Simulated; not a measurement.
# C₂H₁₀AsGa: single points with varied inputs

Aim: run C₂H₁₀AsGa under a spread of inputs, and see what each costs and gives.

Method: the settings change from run to run; program: unnamed code, Gaussian basis.

### Step 1. The molecule

The geometry comes from an earlier relaxation with PBE0-D4 in a triple-zeta def2 set; it is a stationary point, not always the lowest conformer.

SMILES `[CH3][GaH-]([CH3])[AsH3+]`, 14 atoms, charge 0, spin multiplicity 1.

Atoms are counted from 1 here; the program's logs count them from 0.

Bond lengths: C1–Ga2 1.987 Å, C1–H5 1.093 Å, C1–H6 1.094 Å, C1–H7 1.092 Å, Ga2–C3 1.987 Å, Ga2–As4 2.738 Å, Ga2–H8 1.585 Å, C3–H9 1.094 Å, C3–H10 1.092 Å, C3–H11 1.093 Å, As4–H12 1.511 Å, As4–H13 1.512 Å, As4–H14 1.512 Å. Angles: Ga2–C1–H5 112.0°, Ga2–C1–H6 109.0°, Ga2–C1–H7 112.3°, H5–C1–H6 107.4°, H5–C1–H7 108.6°, H6–C1–H7 107.3°, C1–Ga2–C3 119.2°, C1–Ga2–As4 97.3°, C1–Ga2–H8 118.6°, C3–Ga2–As4 97.3°, C3–Ga2–H8 118.7°, As4–Ga2–H8 93.9°, Ga2–C3–H9 109.0°, Ga2–C3–H10 112.3°, Ga2–C3–H11 112.0°, H9–C3–H10 107.3°, H9–C3–H11 107.4°, H10–C3–H11 108.6° and more.

### Step 2. wB97/def2-SVPD

Set apart from the defaults: charge +1, multiplicity 2, restricted open-shell orbitals.

Input file in.yaml:

```yaml
crystal:
  periodic: [false, false, false]
  atoms:
    - {symbol: C, position_ang: [-1.220597, 1.203555, -1.109854]}
    - {symbol: Ga, position_ang: [-0.330182, 0.648731, 0.577757]}
    - {symbol: C, position_ang: [1.621182, 0.957288, 0.792043]}
    - {symbol: As, position_ang: [-0.203149, -2.033466, 0.041366]}
    - {symbol: H, position_ang: [-0.602267, 0.995485, -1.986280]}
    - {symbol: H, position_ang: [-1.395365, 2.283538, -1.082520]}
    - {symbol: H, position_ang: [-2.190830, 0.720786, -1.244698]}
    - {symbol: H, position_ang: [-1.216608, 0.458259, 1.877457]}
    - {symbol: H, position_ang: [1.789980, 2.007827, 1.048144]}
    - {symbol: H, position_ang: [2.050946, 0.354227, 1.594689]}
    - {symbol: H, position_ang: [2.170953, 0.754141, -0.130034]}
    - {symbol: H, position_ang: [-0.851436, -3.049960, 0.951803]}
    - {symbol: H, position_ang: [1.131209, -2.737619, -0.055887]}
    - {symbol: H, position_ang: [-0.767034, -2.591993, -1.245387]}
basis:
  gaussian: {orbitals: def2-SVPD}
total_charge: 1
magnetization: {spin_polarized: false, initial_magnetization: 1}
hamiltonian: {xc: {name: wB97}}
output: {forces: true}
```

Started as:

```console
$ dft run in.yaml --threads 4 --pin off --events-out ev --progress --plain --max-ram 11315MiB
```

The log of the run, shortened:

```text
Functional definition: wB97
  name "wB97"
  cite "Chai & Head-Gordon, J. Chem. Phys. 128, 084106 (2008) doi:10.1063/1.2834918"
  cite "Becke, J. Chem. Phys. 107, 8554 (1997) doi:10.1063/1.475007"
[...]
  # The coefficients of nought are those of the uniform gas.
[...]
      + integral(e_c_pw_opposite_spin*poly(b97_u_opposite, 1, cos1, cos2, cos3, cos4))
1793 factors; their error is unknown
804 factors; integrals over basis functions are off by at most 8.9e-6 eV
[...]
mean field -115438.91667043 eV, -4242.3019403303 hartree, gradient 7.2e-6 eV, S^2 0.750000; 6 other end points of the search recorded, 0 dependent functions left out
[...]
reference -115438.91665599 eV, -4242.3019397996 hartree; 43, 42 occupied and 153, 154 virtual orbitals, 1793 factors
Total energy: -115438.91665599 eV, -4242.3019397996 hartree
Atom 0 at    -1.220597     1.203555    -1.109854 Å, force     1.162308     0.745833    -0.404267 eV/Å
Atom 1 at    -0.330182     0.648731     0.577757 Å, force    -3.548764    -1.338831     0.054088 eV/Å
Atom 2 at     1.621182     0.957288     0.792043 Å, force     3.622806     1.044232     0.070493 eV/Å
Atom 3 at    -0.203149    -2.033466     0.041366 Å, force     0.117470    -0.781298    -0.135370 eV/Å
Atom 4 at    -0.602267     0.995485    -1.986280 Å, force     0.104113    -0.032543    -0.256483 eV/Å
Atom 5 at    -1.395365     2.283538    -1.082520 Å, force     0.044532     0.266382     0.082286 eV/Å
Atom 6 at    -2.190830     0.720786    -1.244698 Å, force    -0.222905    -0.550585     0.508686 eV/Å
Atom 7 at    -1.216608     0.458259     1.877457 Å, force     0.753666     0.243594     0.065508 eV/Å
Atom 8 at     1.789980     2.007827     1.048144 Å, force    -0.748784     0.448763     0.023121 eV/Å
Atom 9 at     2.050946     0.354227     1.594689 Å, force    -0.774649    -0.644504     0.433929 eV/Å
Atom 10 at     2.170953     0.754141    -0.130034 Å, force    -0.502342    -0.261616    -0.609699 eV/Å
Atom 11 at    -0.851436    -3.049960     0.951803 Å, force     0.020372     0.330468     0.044378 eV/Å
Atom 12 at     1.131209    -2.737619    -0.055887 Å, force    -0.054066     0.216283     0.035852 eV/Å
Atom 13 at    -0.767034    -2.591993    -1.245387 Å, force     0.026243     0.313823     0.087479 eV/Å
Dipole moment:     0.566225     0.273525    -0.039828 e Å
```

It took 61 s on 4 threads of Arm Neoverse V2, shared host; peak memory 1.2 GiB.

Largest force 3.793 eV/Å.

### Step 3. wB97M-V/6-31G*

Edit in.yaml of step 2 so:

```diff
@@ -18,6 +18,4 @@
 basis:
-  gaussian: {orbitals: def2-SVPD}
-total_charge: 1
-magnetization: {spin_polarized: false, initial_magnetization: 1}
-hamiltonian: {xc: {name: wB97}}
+  gaussian: {orbitals: "6-31G*"}
+hamiltonian: {xc: {name: wB97M-V}}
 output: {forces: true}
```

Same command.

The log of the run, shortened:

```text
Functional definition: wB97M-V
  name "wB97M-V"
  cite "Mardirossian & Head-Gordon, J. Chem. Phys. 144, 214110 (2016) doi:10.1063/1.4952647"
  cite "Becke, J. Chem. Phys. 107, 8554 (1997) doi:10.1063/1.475007"
  cite "Vydrov & Van Voorhis, J. Chem. Phys. 133, 244103 (2010) doi:10.1063/1.3521275"
  # Of w^i u^j: cxij and so on, Table III.
[...]
  gx(w, u) = 1 - cx + cx01*u + cx10*w
  gss(w, u) = css00 + css04*u^4 + css10*w + css20*w^2 + css43*w^4*u^3
  gos(w, u) = cos00 + cos10*w + (cos20 + cos21*u)*w^2 + (cos60 + cos61*u)*w^6
[...]
      + integral(e_c_pw_mod_opposite_spin*gos(b97_w_opposite, b97_u_opposite)) + vv10(b, c)
1246 factors; integrals over basis functions are off by at most 6.1e-4 eV
342 factors; integrals over basis functions are off by at most 3.2e-6 eV
[...]
Atom 4 at    -0.602267     0.995485    -1.986280 Å, force     0.047661    -0.011665    -0.084767 eV/Å
Atom 5 at    -1.395365     2.283538    -1.082520 Å, force    -0.017645     0.085762    -0.007031 eV/Å
Atom 6 at    -2.190830     0.720786    -1.244698 Å, force    -0.087119    -0.044146    -0.010477 eV/Å
Atom 7 at    -1.216608     0.458259     1.877457 Å, force     0.035437     0.002144    -0.053448 eV/Å
Atom 8 at     1.789980     2.007827     1.048144 Å, force     0.023143     0.081394     0.020412 eV/Å
Atom 9 at     2.050946     0.354227     1.594689 Å, force     0.036775    -0.054886     0.072528 eV/Å
Atom 10 at     2.170953     0.754141    -0.130034 Å, force     0.058601    -0.012882    -0.077218 eV/Å
Atom 11 at    -0.851436    -3.049960     0.951803 Å, force     0.015486    -0.016642    -0.025964 eV/Å
Atom 12 at     1.131209    -2.737619    -0.055887 Å, force    -0.025294    -0.024527    -0.005396 eV/Å
Atom 13 at    -0.767034    -2.591993    -1.245387 Å, force     0.011573    -0.027264     0.019009 eV/Å
Dipole moment:     0.084369    -0.593823    -0.202803 e Å
```

It took 10 s on 4 threads of Arm Neoverse V2, shared host.

Largest force 0.245 eV/Å, dipole 3.04 D.

### Step 4. wB97X-V/def2-SVPD

This run has unrestricted orbitals.

Edit in.yaml of step 3 so:

```diff
@@ -18,4 +18,4 @@
 basis:
-  gaussian: {orbitals: "6-31G*"}
-hamiltonian: {xc: {name: wB97M-V}}
-output: {forces: true}
+  gaussian: {orbitals: def2-SVPD}
+magnetization: {spin_polarized: true, initial_magnetization: 0}
+hamiltonian: {xc: {name: wB97X-V}}
```

The command is unchanged.

The log of the run, shortened:

```text
Functional definition: wB97X-V
  name "wB97X-V"
  cite "Mardirossian & Head-Gordon, Phys. Chem. Chem. Phys. 16, 9904 (2014) doi:10.1039/C3CP54374A"
  cite "Becke, J. Chem. Phys. 107, 8554 (1997) doi:10.1063/1.475007"
  cite "Vydrov & Van Voorhis, J. Chem. Phys. 133, 244103 (2010) doi:10.1063/1.3521275"
[...]
      + integral(e_c_pw_opposite_spin*poly(b97_u_opposite, cos0, cos1)) + vv10(b, c)
1845 factors; their error is unknown
674 factors; integrals over basis functions are off by at most 3.3e-6 eV
[...]
mean field -115429.61716861 eV, -4241.9601899417 hartree, gradient 8.1e-5 eV, S^2 0.000000; 0 other end points of the search recorded, 0 dependent functions left out
reference -115429.61716567 eV, -4241.9601898337 hartree; 43, 43 occupied and 153, 153 virtual orbitals, 1845 factors
Total energy: -115429.61716567 eV, -4241.9601898337 hartree
```

Wall time 20 s (4 threads of Arm Neoverse V2, shared host); peak memory 1.5 GiB.

⟨S²⟩ 0.000.

### Step 5. SVWN5/aug-pcseg-2

This run has multiplicity 3, restricted open-shell orbitals, high accuracy.

Edit in.yaml of step 4 so:

```diff
@@ -18,4 +18,6 @@
 basis:
-  gaussian: {orbitals: def2-SVPD}
-magnetization: {spin_polarized: true, initial_magnetization: 0}
-hamiltonian: {xc: {name: wB97X-V}}
+  gaussian: {orbitals: aug-pcseg-2}
+magnetization: {spin_polarized: false, initial_magnetization: 2}
+hamiltonian: {xc: {name: SVWN5}}
+accuracy: high
+output: {forces: true}
```

Same command.

The log of the run, shortened:

```text
Functional definition: SVWN5
  name "SVWN5"
  cite "Dirac, Proc. Camb. Phil. Soc. 26, 376 (1930) doi:10.1017/S0305004100016108"
  cite "Slater, Phys. Rev. 81, 385 (1951) doi:10.1103/PhysRev.81.385"
  cite "Vosko, Wilk & Nusair, Can. J. Phys. 58, 1200 (1980) doi:10.1139/p80-159"
[...]
6476 factors; integrals over basis functions are off by at most 4.6e-9 eV
[...]
mean field -115261.59054393 eV, -4235.7853253775 hartree, gradient 2.4e-8 eV, S^2 2.000000; 10 other end points of the search recorded, 0 dependent functions left out
[...]
reference -115261.59055220 eV, -4235.7853256812 hartree; 44, 42 occupied and 396, 398 virtual orbitals, 6476 factors
Total energy: -115261.59055220 eV, -4235.7853256812 hartree
Atom 0 at    -1.220597     1.203555    -1.109854 Å, force     0.538563     0.276107    -0.526638 eV/Å
[...]
Atom 4 at    -0.602267     0.995485    -1.986280 Å, force     0.052603    -0.065131    -0.257473 eV/Å
Atom 5 at    -1.395365     2.283538    -1.082520 Å, force     0.199344     0.296824     0.206823 eV/Å
Atom 6 at    -2.190830     0.720786    -1.244698 Å, force    -0.127795    -0.504880     0.287649 eV/Å
Atom 7 at    -1.216608     0.458259     1.877457 Å, force     0.427635    -0.084890     0.470889 eV/Å
Atom 8 at     1.789980     2.007827     1.048144 Å, force    -0.031540     0.198015     0.031102 eV/Å
Atom 9 at     2.050946     0.354227     1.594689 Å, force    -0.420793    -0.384997     0.305187 eV/Å
Atom 10 at     2.170953     0.754141    -0.130034 Å, force    -0.364081    -0.215713    -0.515417 eV/Å
Atom 11 at    -0.851436    -3.049960     0.951803 Å, force    -0.243819    -0.208108     0.338226 eV/Å
Atom 12 at     1.131209    -2.737619    -0.055887 Å, force     0.916732    -0.344637     0.010732 eV/Å
Atom 13 at    -0.767034    -2.591993    -1.245387 Å, force    -0.374572    -0.290279    -0.684264 eV/Å
Dipole moment:     0.217270     0.558921    -0.093792 e Å
```

Wall time 3.2 min (4 threads of Arm Neoverse V2, shared host); peak memory 7.9 GiB.

Largest force 1.488 eV/Å, dipole 2.92 D.

### Step 6. B97M-V/def2-SVP

This run has a point charge of -1.00 e beside it.

Edit in.yaml of step 5 so:

```diff
@@ -18,6 +18,3 @@
 basis:
-  gaussian: {orbitals: aug-pcseg-2}
-magnetization: {spin_polarized: false, initial_magnetization: 2}
-hamiltonian: {xc: {name: SVWN5}}
-accuracy: high
-output: {forces: true}
+  gaussian: {orbitals: def2-SVP, point_charges: [{charge: -1.00, position_ang: [6.185, 0.069, 0.503]}]}
+hamiltonian: {xc: {name: B97M-V}}
```

The command is unchanged.

The log of the run, shortened:

```text
Functional definition: B97M-V
  name "B97M-V"
  cite "Mardirossian & Head-Gordon, J. Chem. Phys. 142, 074111 (2015) doi:10.1063/1.4907719"
  cite "Becke, J. Chem. Phys. 107, 8554 (1997) doi:10.1063/1.475007"
  cite "Vydrov & Van Voorhis, J. Chem. Phys. 133, 244103 (2010) doi:10.1063/1.3521275"
  # Of w^i u^j: cxij and so on, Table III.
[...]
  gx(w, u) = cx00 + cx01*u + cx02*u^2 + (cx10 + cx11*u)*w
  gss(w, u) = css00 + css02*u^2 + css10*w + (css32*w^3 + css42*w^4)*u^2
  gos(w, u) = cos00 + cos01*u + cos03*u^3 + cos10*w + cos32*w^3*u^2
[...]
      + integral(e_c_pw_mod_opposite_spin*gos(b97_w_opposite, b97_u_opposite)) + vv10(b, c)
1614 factors; their error is unknown
[...]
mean field -115419.29252561 eV, -4241.5807663098 hartree, gradient 4.8e-5 eV, S^2 0.000000; 0 other end points of the search recorded, 0 dependent functions left out
reference -115419.29259028 eV, -4241.5807686862 hartree; 43, 43 occupied and 99, 99 virtual orbitals, 1614 factors
Total energy: -115419.29259028 eV, -4241.5807686862 hartree
```

Run time: 8.5 s. Hardware: 4 threads of Arm Neoverse V2, shared host.

### Step 7. SVWN5/def2-SVPD

Options: charge +1, multiplicity 2, high accuracy.

Edit in.yaml of step 6 so:

```diff
@@ -18,3 +18,6 @@
 basis:
-  gaussian: {orbitals: def2-SVP, point_charges: [{charge: -1.00, position_ang: [6.185, 0.069, 0.503]}]}
-hamiltonian: {xc: {name: B97M-V}}
+  gaussian: {orbitals: def2-SVPD}
+total_charge: 1
+magnetization: {spin_polarized: true, initial_magnetization: 1}
+hamiltonian: {xc: {name: SVWN5}}
+accuracy: high
```

Same command.

The log of the run:

```text
Functional definition: SVWN5
  name "SVWN5"
  cite "Dirac, Proc. Camb. Phil. Soc. 26, 376 (1930) doi:10.1017/S0305004100016108"
  cite "Slater, Phys. Rev. 81, 385 (1951) doi:10.1103/PhysRev.81.385"
  cite "Vosko, Wilk & Nusair, Can. J. Phys. 58, 1200 (1980) doi:10.1139/p80-159"
  exchange = slater_x
  correlation = vwn5_c
3949 factors; integrals over basis functions are off by at most 4.7e-9 eV
mean field evaluation 1: about -115211.5218 eV, gradient 7.5e1 eV
mean field evaluation 2: about -115035.0802 eV, gradient 1.5e2 eV
mean field evaluation 4: about -115233.7715 eV, gradient 2.8e1 eV
mean field evaluation 8: about -115236.8615 eV, gradient 1.0e1 eV
mean field evaluation 16: about -115238.0381 eV, gradient 6.1e-2 eV
mean field evaluation 32: about -115238.0382 eV, gradient 1.1e-2 eV
mean field -115238.03822921 eV, -4234.9197937757 hartree, gradient 1.1e-8 eV, S^2 0.751764; 6 other end points of the search recorded, 0 dependent functions left out
reference -115238.03823531 eV, -4234.9197940000 hartree; 43, 42 occupied and 153, 154 virtual orbitals, 3949 factors
Total energy: -115238.03823531 eV, -4234.9197940000 hartree
```

It took 24 s on 4 threads of Arm Neoverse V2, shared host; peak memory 1.2 GiB.

⟨S²⟩ 0.752.

### Step 8. B3LYP5/def2-SVP

Options: a grid of angular degree 11.

Edit in.yaml of step 7 so:

```diff
@@ -18,6 +18,3 @@
 basis:
-  gaussian: {orbitals: def2-SVPD}
-total_charge: 1
-magnetization: {spin_polarized: true, initial_magnetization: 1}
-hamiltonian: {xc: {name: SVWN5}}
-accuracy: high
+  gaussian: {orbitals: def2-SVP, final_grid: {core_spheres: 5, valence_spheres: 4, degree: 11}}
+hamiltonian: {xc: {name: B3LYP5}}
```

Launched as before.

The log of the run, shortened:

```text
Functional definition: B3LYP5
  name "B3LYP5"
  cite "Stephens, Devlin, Chabalowski & Frisch, J. Phys. Chem. 98, 11623 (1994) doi:10.1021/j100096a001"
  cite "Becke, Phys. Rev. A 38, 3098 (1988) doi:10.1103/PhysRevA.38.3098"
  cite "Lee, Yang & Parr, Phys. Rev. B 37, 785 (1988) doi:10.1103/PhysRevB.37.785"
  cite "Vosko, Wilk & Nusair, Can. J. Phys. 58, 1200 (1980) doi:10.1139/p80-159"
[...]
1451 factors; integrals over basis functions are off by at most 1.5e-3 eV
[...]
mean field -115433.97527145 eV, -4242.1203472672 hartree, gradient 2.4e-5 eV, S^2 0.000000; 0 other end points of the search recorded, 0 dependent functions left out
reference -115433.97541194 eV, -4242.1203524301 hartree; 43, 43 occupied and 99, 99 virtual orbitals, 1451 factors
Total energy: -115433.97541194 eV, -4242.1203524301 hartree
```

It took 1.5 s on 4 threads of Arm Neoverse V2, shared host.

### Step 9. SVWN5/aug-cc-pVTZ

This run has relativity set to none, the search for lower states set to full.

Edit in.yaml of step 8 so:

```diff
@@ -18,3 +18,5 @@
 basis:
-  gaussian: {orbitals: def2-SVP, final_grid: {core_spheres: 5, valence_spheres: 4, degree: 11}}
-hamiltonian: {xc: {name: B3LYP5}}
+  gaussian: {orbitals: aug-cc-pVTZ}
+hamiltonian: {xc: {name: SVWN5}, pseudopotentials: {relativity: none}}
+scf: {lower_state_search: full}
+output: {forces: true}
```

The command is unchanged.

The log of the run, shortened:

```text
Functional definition: SVWN5
  name "SVWN5"
  cite "Dirac, Proc. Camb. Phil. Soc. 26, 376 (1930) doi:10.1017/S0305004100016108"
  cite "Slater, Phys. Rev. 81, 385 (1951) doi:10.1103/PhysRev.81.385"
  cite "Vosko, Wilk & Nusair, Can. J. Phys. 58, 1200 (1980) doi:10.1139/p80-159"
[...]
1888 factors; their error is unknown
[...]
mean field -115265.94307440 eV, -4235.9452779218 hartree, gradient 4.9e-5 eV, S^2 0.000000; 0 other end points of the search recorded, 0 dependent functions left out
[...]
reference -115265.94316318 eV, -4235.9452811843 hartree; 43, 43 occupied and 397, 397 virtual orbitals, 1888 factors
Total energy: -115265.94316318 eV, -4235.9452811843 hartree
Atom 0 at    -1.220597     1.203555    -1.109854 Å, force     0.245861    -0.197557     0.434060 eV/Å
Atom 1 at    -0.330182     0.648731     0.577757 Å, force     0.121280    -0.017252    -0.183339 eV/Å
[...]
Atom 4 at    -0.602267     0.995485    -1.986280 Å, force     0.168212    -0.057900    -0.179031 eV/Å
Atom 5 at    -1.395365     2.283538    -1.082520 Å, force    -0.023034     0.244910     0.044788 eV/Å
Atom 6 at    -2.190830     0.720786    -1.244698 Å, force    -0.217258    -0.124441     0.003610 eV/Å
Atom 7 at    -1.216608     0.458259     1.877457 Å, force     0.077002    -0.012567    -0.117392 eV/Å
Atom 8 at     1.789980     2.007827     1.048144 Å, force    -0.003622     0.242527     0.057655 eV/Å
Atom 9 at     2.050946     0.354227     1.594689 Å, force     0.063124    -0.148217     0.191211 eV/Å
Atom 10 at     2.170953     0.754141    -0.130034 Å, force     0.094507    -0.052210    -0.228366 eV/Å
Atom 11 at    -0.851436    -3.049960     0.951803 Å, force    -0.037607    -0.115355     0.046449 eV/Å
Atom 12 at     1.131209    -2.737619    -0.055887 Å, force     0.090576    -0.092881    -0.017648 eV/Å
Atom 13 at    -0.767034    -2.591993    -1.245387 Å, force    -0.034522    -0.083050    -0.095012 eV/Å
Dipole moment:     0.076639    -0.559539    -0.186653 e Å
```

It took 8 s on 4 threads of Arm Neoverse V2, shared host; peak memory 1.3 GiB.

Largest force 0.558 eV/Å, dipole 2.86 D.

### Step 10. B3LYP5/aug-cc-pVDZ

Options: a grid of angular degree 23.

Edit in.yaml of step 9 so:

```diff
@@ -18,5 +18,4 @@
 basis:
-  gaussian: {orbitals: aug-cc-pVTZ}
-hamiltonian: {xc: {name: SVWN5}, pseudopotentials: {relativity: none}}
-scf: {lower_state_search: full}
+  gaussian: {orbitals: aug-cc-pVDZ, final_grid: {core_spheres: 8, valence_spheres: 7, degree: 23}}
+hamiltonian: {xc: {name: B3LYP5}}
 output: {forces: true}
```

Same command.

The log of the run, shortened:

```text
Functional definition: B3LYP5
  name "B3LYP5"
  cite "Stephens, Devlin, Chabalowski & Frisch, J. Phys. Chem. 98, 11623 (1994) doi:10.1021/j100096a001"
  cite "Becke, Phys. Rev. A 38, 3098 (1988) doi:10.1103/PhysRevA.38.3098"
  cite "Lee, Yang & Parr, Phys. Rev. B 37, 785 (1988) doi:10.1103/PhysRevB.37.785"
  cite "Vosko, Wilk & Nusair, Can. J. Phys. 58, 1200 (1980) doi:10.1139/p80-159"
[...]
2149 factors; integrals over basis functions are off by at most 1.1e-3 eV
[...]
mean field -115448.34780423 eV, -4242.6485281049 hartree, gradient 3.0e-5 eV, S^2 0.000000; 0 other end points of the search recorded, 0 dependent functions left out
[...]
reference -115448.34828106 eV, -4242.6485456278 hartree; 43, 43 occupied and 165, 165 virtual orbitals, 2149 factors
Total energy: -115448.34828106 eV, -4242.6485456278 hartree
[...]
Atom 4 at    -0.602267     0.995485    -1.986280 Å, force     0.130088    -0.039907    -0.213231 eV/Å
Atom 5 at    -1.395365     2.283538    -1.082520 Å, force    -0.044761     0.244875    -0.009166 eV/Å
Atom 6 at    -2.190830     0.720786    -1.244698 Å, force    -0.226389    -0.101389    -0.047970 eV/Å
Atom 7 at    -1.216608     0.458259     1.877457 Å, force    -0.032443    -0.000931     0.047516 eV/Å
Atom 8 at     1.789980     2.007827     1.048144 Å, force     0.054184     0.235504     0.057003 eV/Å
Atom 9 at     2.050946     0.354227     1.594689 Å, force     0.116654    -0.130791     0.181775 eV/Å
Atom 10 at     2.170953     0.754141    -0.130034 Å, force     0.142383    -0.041487    -0.204583 eV/Å
Atom 11 at    -0.851436    -3.049960     0.951803 Å, force    -0.083466    -0.143965     0.116227 eV/Å
Atom 12 at     1.131209    -2.737619    -0.055887 Å, force     0.172866    -0.099632    -0.015096 eV/Å
Atom 13 at    -0.767034    -2.591993    -1.245387 Å, force    -0.073846    -0.080420    -0.168001 eV/Å
Dipole moment:     0.072807    -0.552966    -0.180200 e Å
```

Wall time 7.5 s (4 threads of Arm Neoverse V2, shared host); peak memory 0.82 GiB.

Largest force 0.253 eV/Å, dipole 2.82 D.

### Step 11. All runs side by side

| level | charge | multiplicity | geometry | functions | energy (eV) | time |
| --- | --- | --- | --- | --- | --- | --- |
| wB97/def2-SVPD | 1 | 2 | relaxed | 196 | -115438.917 | 61 s |
| wB97M-V/6-31G* | 0 | 1 | relaxed | 120 | -115432.499 | 10 s |
| wB97X-V/def2-SVPD | 0 | 1 | relaxed | 196 | -115429.617 | 20 s |
| SVWN5/aug-pcseg-2 | 0 | 3 | relaxed | 440 | -115261.591 | 3.2 min |
| B97M-V/def2-SVP | 0 | 1 | relaxed, point charge | 142 | -115419.293 | 8.5 s |
| SVWN5/def2-SVPD | 1 | 2 | relaxed | 196 | -115238.038 | 24 s |
| B3LYP5/def2-SVP | 0 | 1 | relaxed | 142 | -115433.975 | 1.5 s |
| SVWN5/aug-cc-pVTZ | 0 | 1 | relaxed | 440 | -115265.943 | 8 s |
| B3LYP5/aug-cc-pVDZ | 0 | 1 | relaxed | 208 | -115448.348 | 7.5 s |

### Step 12. Outcome

```
                                         quantity                       value
                                             runs                           9
                                         quickest      B3LYP5/def2-SVP, 1.5 s
                                          slowest  SVWN5/aug-pcseg-2, 3.2 min
spread of total energies, same state and geometry                    182.4 eV
                  dipole, same state and geometry              2.82 to 3.04 D
```

What this shows: Run time spans a factor of 130, from B3LYP5/def2-SVP to SVWN5/aug-pcseg-2. The jobs differ in tasks and options as well as level. Total energies at one charge and spin differ by 182 eV between levels, so only differences within one level mean anything. At the PBE0-D4/def2-TZVP geometry and in the same state, the sound runs without point charges leave forces up to 0.56 eV/Å (SVWN5/aug-cc-pVTZ). At that geometry and state the dipole changes by 8 % between the lowest and highest value.
